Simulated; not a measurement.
# GaH4+ (singlet): wave-function methods side by side at distance Ga1–H2 = 5.215 Å, cc-pVDZ

How much of the correlation energy of GaH4+ (singlet) does each wave-function method recover here?

Program: an electronic-structure code, Gaussian basis. Level of theory: cc-pVDZ, core rule «outside noble gas», up to 14 orbitals frozen. These are calculated values, not measurements.

Plan: UHF; CCSD(T) on RHF; CCSD(T) on UHF; BCCD(T) on RHF; CISD; CCSDT(Q) on RHF; CCSDT(Q) on UHF; CASSCF and MRCISD+Q, 2 electrons in 2 orbitals; CASSCF and NEVPT2, 2 electrons in 2 orbitals; Full CI.

35 further runs of the same task are left out: 22 for a known fault of the program, 10 that didn't finish, 3 set aside as unsound or not needed.

## 1. What is computed

The geometry derives from a PBE0/def2-TZVP stationary point (not a proven minimum). One bond is set to the value named and the two fragments are kept rigid. No spin-orbit coupling is included. The filled d shell of Ga may be among the frozen orbitals whatever the setting's name suggests; the logs give the count.

5 atoms, charge 1, spin multiplicity 1.

Atoms are counted from 1 here; the program's logs count them from 0.

Bond lengths: Ga1–H4 1.527 Å, H3–H5 0.765 Å.

In the tables R marks a restricted determinant and U an unrestricted one; 'pair' is the active space of 2 electrons in 2 orbitals; energies count from the table's Hartree-Fock row.

## 2. UHF

Contents of in.yaml:

```yaml
crystal:
  periodic: [false, false, false]
  atoms:
    - {symbol: Ga, position_ang: [0.000000, -0.050175, -0.050485]}
    - {symbol: H, position_ang: [0.000000, 5.142007, -0.537791]}
    - {symbol: H, position_ang: [0.000000, 0.332347, 2.111599]}
    - {symbol: H, position_ang: [0.000000, -1.570848, -0.193206]}
    - {symbol: H, position_ang: [0.000000, -0.432697, 2.111599]}
basis:
  gaussian: {orbitals: cc-pVDZ}
total_charge: 1
magnetization: {spin_polarized: true, initial_magnetization: 0}
hamiltonian: {xc: hf}
output: {orbitals: {seedname: orbitals}}
```

On the command line:

```
dft run in.yaml --threads 1 --pin off --events-out ev --progress --plain --max-ram 2393MiB
```

The program printed:

```text
Functional definition: HF
  name "HF"
  cite "Fock, Z. Phys. 61, 126 (1930) doi:10.1007/BF01340294"
  parent pbe
  exchange = exact_x
  correlation = 0
492 factors; integrals over basis functions are off by at most 1.5e-3 eV
mean field evaluation 1: about -52378.1266 eV, gradient 7.2e0 eV
mean field evaluation 2: about -52378.1341 eV, gradient 7.2e0 eV
mean field evaluation 4: about -52373.5642 eV, gradient 1.5e1 eV
mean field evaluation 8: about -52380.8242 eV, gradient 1.4e0 eV
mean field evaluation 16: about -52385.1788 eV, gradient 1.9e0 eV
mean field evaluation 32: about -52380.2701 eV, gradient 1.5e1 eV
mean field -52385.24974626 eV, -1925.1224201775 hartree, gradient 2.1e-5 eV, S^2 1.017742; 2 other end points of the search recorded, 0 dependent functions left out
reference -52385.24974626 eV, -1925.1224201775 hartree; 17, 17 occupied and 30, 30 virtual orbitals, 492 factors
Total energy: -52385.24974626 eV, -1925.1224201775 hartree
```

It took 0.93 s on 1 thread of Arm Neoverse V1, shared host.

From the report: ⟨S²⟩ of the determinant 1.018 (pure singlet: 0.00). The determinant is far from a pure spin state, so its energy mixes those of several spin states (harmless only where they are near-degenerate, as at dissociation).

The unrestricted solution breaks the spin symmetry, so the restricted determinant is unstable here.

## 3. CCSD(T) on RHF

in.yaml, as its differences from that of step 2:

```diff
@@ -11,4 +11,3 @@
 total_charge: 1
-magnetization: {spin_polarized: true, initial_magnetization: 0}
-hamiltonian: {xc: hf}
-output: {orbitals: {seedname: orbitals}}
+magnetization: {spin_polarized: false}
+correlation: {method: ccsd_t, electrons: outside_noble_gas}
```

Launched as before.

The program printed (excerpt; [...] marks lines left out):

```text
Functional definition: HF
  name "HF"
  cite "Fock, Z. Phys. 61, 126 (1930) doi:10.1007/BF01340294"
  parent pbe
[...]
492 factors; integrals over basis functions are off by at most 1.5e-3 eV
[...]
mean field -52380.84833290 eV, -1924.9606712198 hartree, gradient 1.7e-6 eV, S^2 0.000000; 4 other end points of the search recorded, 0 dependent functions left out; unrestricted orbitals would lower it
determinant -52380.84833290 eV, -1924.9606712198 hartree, with singles and doubles -52386.05684243 eV, -1925.1520804147 hartree
determinant -52380.54861422 eV, -1924.9496567616 hartree, with singles and doubles -52385.91549472 eV, -1925.1468859820 hartree
determinant -52378.85692172 eV, -1924.8874882090 hartree, with no singles and doubles
determinant -52380.84833290 eV, -1924.9606712198 hartree, with singles and doubles -52387.10085493 eV, -1925.1904471664 hartree
determinant -52380.54861422 eV, -1924.9496567616 hartree, with singles and doubles -52387.09176732 eV, -1925.1901132029 hartree
[...]
unrestricted determinant -52385.24974626 eV, -1925.1224201774 hartree, S^2 1.0177
14 core orbitals not correlated: weight in the atoms' cores, before any rotation towards them, 0.999 or more for the frozen orbitals, at most 0.001 for the correlated occupied ones
reference -52380.84833290 eV, -1924.9606712198 hartree; 3, 3 occupied and 30, 30 virtual orbitals, 492 factors
second order -4.85355957 eV of doubles, -0.00000000 eV of singles
cycle   1  -3.38635866 eV  change    -1.1e0 eV  update   1.6e-1
[...]
cycle  23  -6.25251057 eV  change    4.5e-7 eV  update   1.6e-7
perturbative correction -0.45231821 eV, -0.0166223877 hartree
WARN: the results are in doubt because among natural orbitals full CI differs from the method by +0.101 eV
Total energy: -52387.55316168 eV, -1925.2070691328 hartree
In doubt: among natural orbitals full CI differs from the method by +0.101 eV
```

Wall time 2.4 s (1 thread of Arm Neoverse V1, shared host).

From the report: correlation -6.7048 eV; T1 0.141; largest double amplitude 1.03. The program marks this result as in doubt; its last lines say why.

## 4. CCSD(T) on UHF

in.yaml, as its differences from that of step 3:

```diff
@@ -11,3 +11,3 @@
 total_charge: 1
-magnetization: {spin_polarized: false}
+magnetization: {spin_polarized: true, initial_magnetization: 0}
 correlation: {method: ccsd_t, electrons: outside_noble_gas}
```

Same command.

The program printed (excerpt; [...] marks lines left out):

```text
Functional definition: HF
  name "HF"
  cite "Fock, Z. Phys. 61, 126 (1930) doi:10.1007/BF01340294"
  parent pbe
[...]
492 factors; integrals over basis functions are off by at most 1.5e-3 eV
[...]
mean field -52385.24974626 eV, -1925.1224201775 hartree, gradient 1.1e-6 eV, S^2 1.017742; 6 other end points of the search recorded, 0 dependent functions left out
determinant -52385.24974626 eV, -1925.1224201775 hartree, with singles and doubles -52387.37187259 eV, -1925.2004068815 hartree
determinant -52381.75101140 eV, -1924.9938440428 hartree, with singles and doubles -52383.86539365 eV, -1925.0715461573 hartree
determinant -52380.84833290 eV, -1924.9606712198 hartree, with singles and doubles -52386.13351832 eV, -1925.1548982017 hartree
14 core orbitals not correlated: weight in the atoms' cores, before any rotation towards them, 0.998 or more for the frozen orbitals, at most 0.001 for the correlated occupied ones
reference -52385.24974626 eV, -1925.1224201775 hartree; 3, 3 occupied and 30, 30 virtual orbitals, 492 factors
second order -1.53998759 eV of doubles, -0.00000000 eV of singles
cycle   1  -2.08441003 eV  change   -1.1e-1 eV  update   1.4e-2
[...]
cycle  12  -2.08791755 eV  change   -2.4e-7 eV  update   6.6e-6
perturbative correction -0.01929156 eV, -0.0007089519 hartree
Total energy: -52387.35695537 eV, -1925.1998586839 hartree
```

Run time: 3.2 s. Hardware: 1 thread of Arm Neoverse V1, shared host.

From the report: ⟨S²⟩ of the determinant 1.018 (pure singlet: 0.00); correlation -2.1072 eV; T1 0.013; largest double amplitude 0.04. The determinant is far from a pure spin state, so its energy mixes those of several spin states (harmless only where they are near-degenerate, as at dissociation).

## 5. BCCD(T) on RHF

in.yaml, as its differences from that of step 4:

```diff
@@ -11,3 +11,3 @@
 total_charge: 1
-magnetization: {spin_polarized: true, initial_magnetization: 0}
-correlation: {method: ccsd_t, electrons: outside_noble_gas}
+magnetization: {spin_polarized: false}
+correlation: {method: bccd_t, electrons: outside_noble_gas}
```

The command is unchanged.

The program printed (excerpt; [...] marks lines left out):

```text
Functional definition: HF
  name "HF"
  cite "Fock, Z. Phys. 61, 126 (1930) doi:10.1007/BF01340294"
  parent pbe
[...]
492 factors; integrals over basis functions are off by at most 1.5e-3 eV
[...]
mean field -52380.84833290 eV, -1924.9606712198 hartree, gradient 1.7e-6 eV, S^2 0.000000; 4 other end points of the search recorded, 0 dependent functions left out; unrestricted orbitals would lower it
determinant -52380.84833290 eV, -1924.9606712198 hartree, with singles and doubles -52386.05684243 eV, -1925.1520804147 hartree
determinant -52380.54861422 eV, -1924.9496567616 hartree, with singles and doubles -52385.91549472 eV, -1925.1468859820 hartree
determinant -52378.85692172 eV, -1924.8874882090 hartree, with no singles and doubles
determinant -52380.84833290 eV, -1924.9606712198 hartree, with singles and doubles -52387.10085493 eV, -1925.1904471664 hartree
determinant -52380.54861422 eV, -1924.9496567616 hartree, with singles and doubles -52387.09176732 eV, -1925.1901132029 hartree
[...]
unrestricted determinant -52385.24974626 eV, -1925.1224201774 hartree, S^2 1.0177
14 core orbitals not correlated: weight in the atoms' cores, before any rotation towards them, 0.999 or more for the frozen orbitals, at most 0.001 for the correlated occupied ones
reference -52380.84833290 eV, -1924.9606712198 hartree; 3, 3 occupied and 30, 30 virtual orbitals, 492 factors
second order -4.85355957 eV of doubles, -0.00000000 eV of singles
cycle   1  -6.88755267 eV  change   -6.4e-1 eV  update   2.9e-1
[...]
cycle  18  -6.25693818 eV  change    5.7e-7 eV  update   1.7e-7
perturbative correction -0.36381824 eV, -0.0133700736 hartree
WARN: these amplitudes may be one of several solutions (largest doubles amplitude 0.91, level shift 9.22 eV)
Total energy: -52387.46908931 eV, -1925.2039795303 hartree
```

Run time: 2.6 s. Hardware: 1 thread of Arm Neoverse V1, shared host.

From the report: correlation -6.6208 eV; largest double amplitude 0.91. The report flags that the cluster equations may have other roots.

## 6. CISD

in.yaml, as its differences from that of step 5:

```diff
@@ -11,3 +11,2 @@
 total_charge: 1
-magnetization: {spin_polarized: false}
-correlation: {method: bccd_t, electrons: outside_noble_gas}
+correlation: {active_space: {ras: {orbitals: [3, 0, 30], electrons: 6, max_holes: 2, max_particles: 2}, fixed_orbitals: true}}
```

Same command.

The program printed:

```text
Functional definition: HF
  name "HF"
  cite "Fock, Z. Phys. 61, 126 (1930) doi:10.1007/BF01340294"
  parent pbe
  exchange = exact_x
  correlation = 0
492 factors; integrals over basis functions are off by at most 1.5e-3 eV
mean field evaluation 1: about -52378.1266 eV, gradient 1.0e1 eV
mean field evaluation 2: about -52378.1341 eV, gradient 1.0e1 eV
mean field evaluation 4: about -52373.5642 eV, gradient 2.1e1 eV
mean field evaluation 8: about -52380.8468 eV, gradient 4.0e-1 eV
mean field evaluation 16: about -52380.5453 eV, gradient 5.1e-1 eV
mean field -52380.84833290 eV, -1924.9606712198 hartree, gradient 1.7e-6 eV, S^2 0.000000; 2 other end points of the search recorded, 0 dependent functions left out
reference -52380.84833290 eV, -1924.9606712198 hartree; 17, 17 occupied and 30, 30 virtual orbitals, 492 factors
state -52386.23571730 eV, -1925.1586539448 hartree
Total energy: -52386.23571730 eV, -1925.1586539448 hartree
```

Run time: 0.87 s. Hardware: 1 thread of Arm Neoverse V1, shared host.

From the report: 6,619 determinants.

## 7. CCSDT(Q) on RHF

in.yaml, as its differences from that of step 6:

```diff
@@ -11,2 +11,3 @@
 total_charge: 1
-correlation: {active_space: {ras: {orbitals: [3, 0, 30], electrons: 6, max_holes: 2, max_particles: 2}, fixed_orbitals: true}}
+magnetization: {spin_polarized: false}
+correlation: {method: ccsdt_q, electrons: outside_noble_gas}
```

Same command.

The program printed (excerpt; [...] marks lines left out):

```text
Functional definition: HF
  name "HF"
  cite "Fock, Z. Phys. 61, 126 (1930) doi:10.1007/BF01340294"
  parent pbe
[...]
874 factors; integrals over basis functions are off by at most 2.3e-7 eV
[...]
mean field -52380.84838389 eV, -1924.9606730936 hartree, gradient 1.8e-6 eV, S^2 0.000000; 4 other end points of the search recorded, 0 dependent functions left out; unrestricted orbitals would lower it
determinant -52380.84838389 eV, -1924.9606730936 hartree, with singles and doubles -52386.05691207 eV, -1925.1520829738 hartree
determinant -52380.54867089 eV, -1924.9496588440 hartree, with singles and doubles -52385.91557394 eV, -1925.1468888935 hartree
determinant -52378.85700664 eV, -1924.8874913296 hartree, with no singles and doubles
determinant -52380.84838389 eV, -1924.9606730936 hartree, with singles and doubles -52387.10091120 eV, -1925.1904492344 hartree
determinant -52380.54867089 eV, -1924.9496588440 hartree, with singles and doubles -52387.09182984 eV, -1925.1901155006 hartree
[...]
unrestricted determinant -52385.24982737 eV, -1925.1224231583 hartree, S^2 1.0177
14 core orbitals not correlated: weight in the atoms' cores, before any rotation towards them, 0.999 or more for the frozen orbitals, at most 0.001 for the correlated occupied ones
reference -52380.84838389 eV, -1924.9606730936 hartree; 3, 3 occupied and 30, 30 virtual orbitals, 874 factors
second order -4.85369599 eV of doubles, -0.00000000 eV of singles
cycle   1  -3.38638296 eV  change    -1.1e0 eV  update   1.6e-1
[...]
cycle  25  -6.51097254 eV  change   -2.4e-9 eV  update   1.2e-7
perturbative correction 0.01456753 eV, 0.0005353470 hartree
WARN: these amplitudes may be one of several solutions (largest doubles amplitude 1.10, level shift 9.22 eV)
Total energy: -52387.34478890 eV, -1925.1994115742 hartree
```

Run time: 6.5 s. Hardware: 1 thread of Arm Neoverse V1, shared host.

From the report: correlation -6.4964 eV; T1 0.150; largest double amplitude 1.10. The report flags that the cluster equations may have other roots.

[end of part 1 of 2]
